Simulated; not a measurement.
Program: an electronic-structure code.

Input file:

```yaml
accuracy: low
crystal:
  lattice:
    - [0.0, 4.6662, 4.6662]
    - [4.6662, 0.0, 4.6662]
    - [4.6662, 4.6662, 0.0]
  atoms:
    - { symbol: Li, position: [0.02213146, 0.10474668, 0.19002369] }
    - { symbol: Li, position: [0.37957007, 0.38351369, 0.36515322] }
    - { symbol: O, position: [0.01934065, -0.00428449, -0.02987916] }
    - { symbol: Li, position: [0.16000788, 0.10208908, 0.60527635] }
    - { symbol: Li, position: [0.36270928, 0.33105568, 0.92125695] }
    - { symbol: O, position: [-0.0168947, 0.02956651, 0.48313367] }
    - { symbol: Li, position: [0.11579941, 0.61307604, 0.13225929] }
    - { symbol: Li, position: [0.41392958, 0.90186174, 0.35504071] }
    - { symbol: O, position: [0.00903787, 0.49993289, -0.01662856] }
    - { symbol: Li, position: [0.18367906, 0.63407566, 0.59381884] }
    - { symbol: Li, position: [0.35925348, 0.86914292, 0.8975388] }
    - { symbol: O, position: [-0.01004082, 0.51925992, 0.49077496] }
    - { symbol: Li, position: [0.64767326, 0.15009552, 0.07584955] }
    - { symbol: Li, position: [0.8538567, 0.39611771, 0.43041383] }
    - { symbol: O, position: [0.49841592, -0.01433105, -0.00658159] }
    - { symbol: Li, position: [0.62376691, 0.13491422, 0.63303586] }
    - { symbol: Li, position: [0.90185433, 0.38598707, 0.84394183] }
    - { symbol: O, position: [0.52077791, -0.02249564, 0.56217971] }
    - { symbol: Li, position: [0.62835025, 0.64095759, 0.12321966] }
    - { symbol: Li, position: [0.83698171, 0.82219688, 0.44661532] }
    - { symbol: O, position: [0.51429659, 0.48615652, -0.02439012] }
    - { symbol: Li, position: [0.5631955, 0.60736256, 0.65571767] }
    - { symbol: Li, position: [0.85022441, 0.88159119, 0.87249041] }
    - { symbol: O, position: [0.50715022, 0.52407379, 0.47994571] }
basis:
  ecutwfc: 420.0
kpoints:
  mp_grid: { grid: [2, 2, 2] }
hamiltonian:
  xc: lda
scf:
  occupations: { method: fermi_dirac, width: 0.05 }
  lower_state_search: "off"
  max_iter: 59
md:
  timestep: -0.5
  n_steps: 25
  ensemble: nvt_langevin
  temperature: 1560.0
  initial_velocities: maxwell_boltzmann
  seed: 24453
  friction: 0.02
```

Run as:

```bash
$ dft run input.yaml --threads 1 --pin off --max-ram 3072MiB --backend cpu --events-out ev --progress --plain --runs-dir out
```

Problem. What does the program answer?

Solution. The program refused the input.

```
Error: invalid value for `md.timestep`: must be finite and > 0; got -0.5 fs
```

Timing: the LDA dynamics run behind this (24 atoms in its input) lasted 0.02 s of wall time on one thread of Arm Neoverse V1. The host was shared, and the program was a development build.
